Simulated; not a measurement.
# LiSi: single points about a listed cell

How do energy, forces, pressure and gap of LiSi change under moves of single atoms, random distortions, distortions that keep the symmetry, other functionals? Each case is one self-consistent run.

Computed with an electronic-structure code (DFT PBE, scalar-relativistic, plane waves, PAW, unless a step's input says otherwise).

## (1) The structure to begin with

The structure is cubic, space group Fd-3m (No. 227). The conventional cell has a = 6.221 Å, b = 6.221 Å, c = 6.221 Å, α = 90.00°, β = 90.00°, γ = 90.00°. Li (site symmetry -43m) is surrounded by 4 Li at 2.69 Å and 4 Si at 2.69 Å. Si (site symmetry -43m) has 4 Li at 2.69 Å and 4 Si at 2.69 Å as nearest neighbours.

As a file:

```xyz
4
Lattice="0.0000 3.1106 3.1106 3.1106 0.0000 3.1106 3.1106 3.1106 0.0000" Properties=species:S:1:pos:R:3 pbc="T T T"
Li    3.1106    3.1106    3.1106
Li    4.6659    4.6659    4.6659
Si    1.5553    1.5553    1.5553
Si    0.0000    0.0000    0.0000
```

The structure comes from the Materials Project (structure only).

## (2) Another functional, on a distorted cell: PBEsol

Against the listed cell: strain xx, yy, zz, yz, xz, xy = -1.4, -1.4, -1.4, +0.0, +0.0, +0.0 %.

Input file input.yaml:

```yaml
crystal:
  lattice:
    - [0.0, 3.0679897115, 3.0679897115]
    - [3.0679897115, 0.0, 3.0679897115]
    - [3.0679897115, 3.0679897115, 0.0]
  atoms:
    - { symbol: Li, position: [0.5, 0.5, 0.5] }
    - { symbol: Li, position: [0.75, 0.75, 0.75] }
    - { symbol: Si, position: [0.25, 0.25, 0.25] }
    - { symbol: Si, position: [0.0, 0.0, 0.0] }
basis:
  ecutwfc: 420
kpoints:
  mp_grid: { grid: [12, 12, 12] }
hamiltonian:
  xc: pbesol
scf:
  occupations: { method: gaussian, width: 0.1 }
output:
  forces: true
  stress: true
  eigenvalues: true
  populations: true
```

Output, cut to the lines that bear on the results:

```text
Warning: RAYON_NUM_THREADS=1 ignored (pool sized by the plan → 1); use --threads N
[...]
Pseudopotentials: kind: paw
Pseudopotential: Li, paw, valence charge 3, recommended cutoff 420 eV (normal), Li.paw
Pseudopotential: Si, paw, valence charge 4, recommended cutoff 420 eV (normal), Si.paw
Functional definition: PBEsol
[...]
Crystal: 4 atoms, lattice volume = 57.755 Å³
Basis set: ecut = 420 eV, 1139 PW (Γ), exchange–correlation on 60×60×60 points (8 copies of the dense FFT grid, shifted against one another)
Bands: 11, of which v1, the nominal top of the filled ones, is band 7 counted from 1 (6 counted from 0)
Symmetry: 48 space group operations
Space group: Fd-3m (ITA 227), of the structure as read, at distance tolerance 3.9e-5 Å
k-points: 72 of 1728
[...]
SCF iter   1: F=—  HF=-1648.836371 eV  |F-HF|=—  |Δ(HF+E_count)|=         —  Δρ=2.42e-3  dr2=2.67e-3  ethr=1.77e-3  ⟨swp⟩=5.1  Hψ=5259  notcnv=0
[...]
SCF iter   6: F=-1648.834267 eV  HF=-1648.834267 eV  |F-HF|=1.01e-10  |Δ(HF+E_count)|=   7.92e-9  Δρ=9.60e-7  dr2=3.16e-10  ethr=3.42e-10  ⟨swp⟩=2.1  Hψ=2965  notcnv=0
[...]
SCF converged after 6 iterations
Free energy (F): -1648.834267 eV
[...]
E sigma→0 (E₀):  -1648.831449 eV
Entropy (-TS):   -0.005636 eV (-1.409 meV/atom)
Fermi energy:    6.625038 eV
[...]
--- Forces (eV/Å), atoms counted from 1 ---
  atom   1  Li    -0.00000000    -0.00000000     0.00000000
  atom   2  Li    -0.00000000     0.00000000     0.00000000
  atom   3  Si     0.00000000     0.00000000     0.00000000
  atom   4  Si    -0.00000000     0.00000000     0.00000000
[...]
--- Stress (GPa, compression-positive) ---
        0.794753      -0.000000       0.000000
       -0.000000       0.794753       0.000000
        0.000000       0.000000       0.794753
  P = ⅓ Tr σ = 0.7948 GPa (7.948 kbar)
--- Band table (eV; the first three rows and the last of 72) ---
  k-point 0: bands = ["-39.2399", "-39.1796", "-4.6972", "5.2497", "5.2497", "5.2497", "5.3341", "6.3758", "6.3758", "6.3758", "10.8217"]
[...]
--- Löwdin populations: 4 sites ---
  site symbol       q [e]
     0     Li      2.3916
     1     Li      2.3916
     2     Si      4.4649
     3     Si      4.4649
  spilling = 0.020502 (of n_electrons = 14.000000)
```

Wall time 3.3 s (1 thread of an Arm CPU, shared host); peak memory 0.32 GiB.

Per atom:

```csv
atom,Löwdin electrons
Li1,2.39
Li2,2.39
Si3,4.46
Si4,4.46
```

The Löwdin counts miss 0.29 of the 14 electrons, which the atomic orbitals do not span, so they are no charges.

## (3) A change within the space group

What differs from the listed cell: strain xx, yy, zz, yz, xz, xy = +2.1, +2.1, +2.1, +0.0, +0.0, +0.0 %.

Edit input.yaml of step 2 so:

```diff
@@ -2,5 +2,5 @@
   lattice:
-    - [0.0, 3.0679897115, 3.0679897115]
-    - [3.0679897115, 0.0, 3.0679897115]
-    - [3.0679897115, 3.0679897115, 0.0]
+    - [0.0, 3.1755544324, 3.1755544324]
+    - [3.1755544324, 0.0, 3.1755544324]
+    - [3.1755544324, 3.1755544324, 0.0]
   atoms:
@@ -15,3 +15,3 @@
 hamiltonian:
-  xc: pbesol
+  xc: pbe
 scf:
```

Output, cut to the lines that bear on the results:

```text
Warning: RAYON_NUM_THREADS=1 ignored (pool sized by the plan → 1); use --threads N
[...]
Pseudopotentials: kind: paw
Pseudopotential: Li, paw, valence charge 3, recommended cutoff 420 eV (normal), Li.paw
Pseudopotential: Si, paw, valence charge 4, recommended cutoff 420 eV (normal), Si.paw
Functional definition: PBE
[...]
Crystal: 4 atoms, lattice volume = 64.046 Å³
Basis set: ecut = 420 eV, 1243 PW (Γ), exchange–correlation on 64×64×64 points (8 copies of the dense FFT grid, shifted against one another)
Bands: 11, of which v1, the nominal top of the filled ones, is band 7 counted from 1 (6 counted from 0)
Symmetry: 48 space group operations
Space group: Fd-3m (ITA 227), of the structure as read, at distance tolerance 4.0e-5 Å
k-points: 72 of 1728
[...]
SCF iter   1: F=—  HF=-1680.708241 eV  |F-HF|=—  |Δ(HF+E_count)|=         —  Δρ=1.33e-3  dr2=1.11e-3  ethr=1.77e-3  ⟨swp⟩=5.1  Hψ=5294  notcnv=0
[...]
SCF converged after 6 iterations
Free energy (F): -1680.708229 eV
[...]
E sigma→0 (E₀):  -1680.705766 eV
Entropy (-TS):   -0.004926 eV (-1.232 meV/atom)
Fermi energy:    5.744053 eV
[...]
--- Forces (eV/Å), atoms counted from 1 ---
  atom   1  Li     0.00000000     0.00000000    -0.00000000
  atom   2  Li    -0.00000000    -0.00000000     0.00000000
  atom   3  Si     0.00000000     0.00000000    -0.00000000
  atom   4  Si     0.00000000    -0.00000000     0.00000000
[...]
--- Stress (GPa, compression-positive) ---
       -2.258317       0.000000       0.000000
        0.000000      -2.258317       0.000000
        0.000000       0.000000      -2.258317
  P = ⅓ Tr σ = -2.2583 GPa (-22.583 kbar)
--- Band table (eV; the first three rows and the last of 72) ---
  k-point 0: bands = ["-40.8714", "-40.8322", "-4.9958", "3.7597", "4.5151", "4.5151", "4.5151", "5.6257", "5.6257", "5.6257", "9.8564"]
[...]
--- Löwdin populations: 4 sites ---
  site symbol       q [e]
     0     Li      2.3960
     1     Li      2.3960
     2     Si      4.4749
     3     Si      4.4749
  spilling = 0.018445 (of n_electrons = 14.000000)
```

It took 3.8 s on 1 thread of an Arm CPU, shared host; peak memory 0.33 GiB.

Per atom:

| atom | Löwdin electrons |
| --- | --- |
| Li1 | 2.40 |
| Li2 | 2.40 |
| Si3 | 4.47 |
| Si4 | 4.47 |

The Löwdin counts miss 0.26 of the 14 electrons, which the atomic orbitals do not span, so they are no charges.

## (4) A random distortion, cell strained

Against the listed cell: strain xx, yy, zz, yz, xz, xy = +2.5, +0.5, -1.5, +1.0, -0.5, +0.3 %; atoms moved by 0.15 Å root mean square, at most 0.21 Å.

Input file input.yaml:

```yaml
crystal:
  lattice:
    - [-0.0048525438, 3.1549933334, 3.0926257031]
    - [3.1727548879, 0.0392869412, 3.0484862182]
    - [3.1965199101, 3.1346188706, 0.015521919]
  atoms:
    - { symbol: Li, position: [0.4801662378, 0.5085337097, 0.5297450174] }
    - { symbol: Li, position: [0.7693435039, 0.7088247302, 0.7716967439] }
    - { symbol: Si, position: [0.2508679983, 0.2661190508, 0.19647665] }
    - { symbol: Si, position: [-0.0003745252, 0.0165225093, 0.0020783738] }
basis:
  ecutwfc: 420
kpoints:
  mp_grid: { grid: [10, 10, 10] }
hamiltonian:
  xc: pbe
scf:
  occupations: { method: gaussian, width: 0.1 }
output:
  forces: true
  stress: true
  eigenvalues: true
```

Output, cut to the lines that bear on the results:

```text
Warning: RAYON_NUM_THREADS=1 ignored (pool sized by the plan → 1); use --threads N
[...]
Pseudopotentials: kind: paw
Pseudopotential: Li, paw, valence charge 3, recommended cutoff 420 eV (normal), Li.paw
Pseudopotential: Si, paw, valence charge 4, recommended cutoff 420 eV (normal), Si.paw
Functional definition: PBE
[...]
Crystal: 4 atoms, lattice volume = 61.004 Å³
Basis set: ecut = 420 eV, 1213 PW (Γ), exchange–correlation on 60×60×60 points (8 copies of the dense FFT grid, shifted against one another)
Bands: 11, of which v1, the nominal top of the filled ones, is band 7 counted from 1 (6 counted from 0)
Symmetry: 1 space group operations
Space group: P1 (ITA 1), of the structure as read, at distance tolerance 3.9e-5 Å
k-points: 504 of 1000 (time reversal used)
[...]
SCF iter   1: F=—  HF=-1680.603839 eV  |F-HF|=—  |Δ(HF+E_count)|=         —  Δρ=1.78e-3  dr2=2.74e-3  ethr=1.77e-3  ⟨swp⟩=5.2  Hψ=37601  notcnv=0
[...]
SCF iter   6: F=-1680.603362 eV  HF=-1680.603362 eV  |F-HF|=1.78e-10  |Δ(HF+E_count)|=   5.08e-9  Δρ=1.81e-6  dr2=1.89e-9  ethr=4.77e-10  ⟨swp⟩=2.1  Hψ=20465  notcnv=0
[...]
SCF converged after 6 iterations
Free energy (F): -1680.603362 eV
[...]
E sigma→0 (E₀):  -1680.599085 eV
Entropy (-TS):   -0.008553 eV (-2.138 meV/atom)
Fermi energy:    6.068523 eV
[...]
--- Forces (eV/Å), atoms counted from 1 ---
  atom   1  Li    -0.56495275    -0.29360164     0.33962745
  atom   2  Li     0.37346713    -0.33967429     0.25160851
  atom   3  Si     0.41627229     0.39581821    -0.30034499
  atom   4  Si    -0.22479210     0.23745764    -0.29089314
[...]
--- Stress (GPa, compression-positive) ---
        1.715050       0.402870      -1.427756
        0.402870       0.684277      -1.275720
       -1.427756      -1.275720      -0.947636
  P = ⅓ Tr σ = 0.4839 GPa (4.839 kbar)
--- Band table (eV; the first three rows and the last of 504) ---
  k-point 0: bands = ["-40.3939", "-40.3445", "-4.8858", "4.0765", "4.4021", "4.8188", "5.3780", "5.7075", "6.0009", "6.5357", "9.9045"]
[...]
```

Wall time 31 s (1 thread of an Arm CPU, shared host); peak memory 0.67 GiB.

Sizes of the forces (eV/Å): Li1 0.72, Li2 0.56, Si3 0.65, Si4 0.44.

## (5) A distortion that keeps the symmetry

What differs from the listed cell: strain xx, yy, zz, yz, xz, xy = +2.3, +2.3, +2.3, +0.0, +0.0, +0.0 %.

Input file input.yaml:

```yaml
crystal:
  lattice:
    - [0.0, 3.183424263, 3.183424263]
    - [3.183424263, 0.0, 3.183424263]
    - [3.183424263, 3.183424263, 0.0]
  atoms:
    - { symbol: Li, position: [0.5, 0.5, 0.5] }
    - { symbol: Li, position: [0.75, 0.75, 0.75] }
    - { symbol: Si, position: [0.25, 0.25, 0.25] }
    - { symbol: Si, position: [0.0, 0.0, 0.0] }
basis:
  ecutwfc: 420
kpoints:
  mp_grid: { grid: [12, 12, 12] }
hamiltonian:
  xc: pbe
scf:
  occupations: { method: gaussian, width: 0.1 }
output:
  forces: true
  stress: true
  eigenvalues: true
  populations: true
```

Output, cut to the lines that bear on the results:

```text
Warning: RAYON_NUM_THREADS=1 ignored (pool sized by the plan → 1); use --threads N
[...]
Pseudopotentials: kind: paw
Pseudopotential: Li, paw, valence charge 3, recommended cutoff 420 eV (normal), Li.paw
Pseudopotential: Si, paw, valence charge 4, recommended cutoff 420 eV (normal), Si.paw
Functional definition: PBE
[...]
Crystal: 4 atoms, lattice volume = 64.523 Å³
Basis set: ecut = 420 eV, 1243 PW (Γ), exchange–correlation on 64×64×64 points (8 copies of the dense FFT grid, shifted against one another)
Bands: 11, of which v1, the nominal top of the filled ones, is band 7 counted from 1 (6 counted from 0)
Symmetry: 48 space group operations
Space group: Fd-3m (ITA 227), of the structure as read, at distance tolerance 4.0e-5 Å
k-points: 72 of 1728
[...]
SCF iter   1: F=—  HF=-1680.701106 eV  |F-HF|=—  |Δ(HF+E_count)|=         —  Δρ=1.33e-3  dr2=1.14e-3  ethr=1.77e-3  ⟨swp⟩=5.1  Hψ=5290  notcnv=0
[...]
SCF converged after 6 iterations
Free energy (F): -1680.701107 eV
[...]
E sigma→0 (E₀):  -1680.698588 eV
Entropy (-TS):   -0.005039 eV (-1.260 meV/atom)
Fermi energy:    5.677972 eV
[...]
--- Forces (eV/Å), atoms counted from 1 ---
  atom   1  Li    -0.00000000    -0.00000000     0.00000000
  atom   2  Li    -0.00000000     0.00000000     0.00000000
  atom   3  Si    -0.00000000     0.00000000    -0.00000000
  atom   4  Si     0.00000000    -0.00000000     0.00000000
[...]
--- Stress (GPa, compression-positive) ---
       -2.521908       0.000000      -0.000000
       -0.000000      -2.521908      -0.000000
        0.000000       0.000000      -2.521908
  P = ⅓ Tr σ = -2.5219 GPa (-25.219 kbar)
--- Band table (eV; the first three rows and the last of 72) ---
  k-point 0: bands = ["-40.9439", "-40.9058", "-5.0189", "3.6497", "4.4613", "4.4613", "4.4613", "5.5700", "5.5700", "5.5700", "9.7839"]
[...]
--- Löwdin populations: 4 sites ---
  site symbol       q [e]
     0     Li      2.3965
     1     Li      2.3965
     2     Si      4.4751
     3     Si      4.4751
  spilling = 0.018340 (of n_electrons = 14.000000)
```

Run time: 3.8 s. Hardware: 1 thread of an Arm CPU, shared host; peak memory 0.33 GiB.

Site by site:

| atom | Löwdin electrons |
| --- | --- |
| Li1 | 2.40 |
| Li2 | 2.40 |
| Si3 | 4.48 |
| Si4 | 4.48 |

The Löwdin counts miss 0.26 of the 14 electrons, which the atomic orbitals do not span, so they are no charges.

(Part 1 of 2 ends here.)
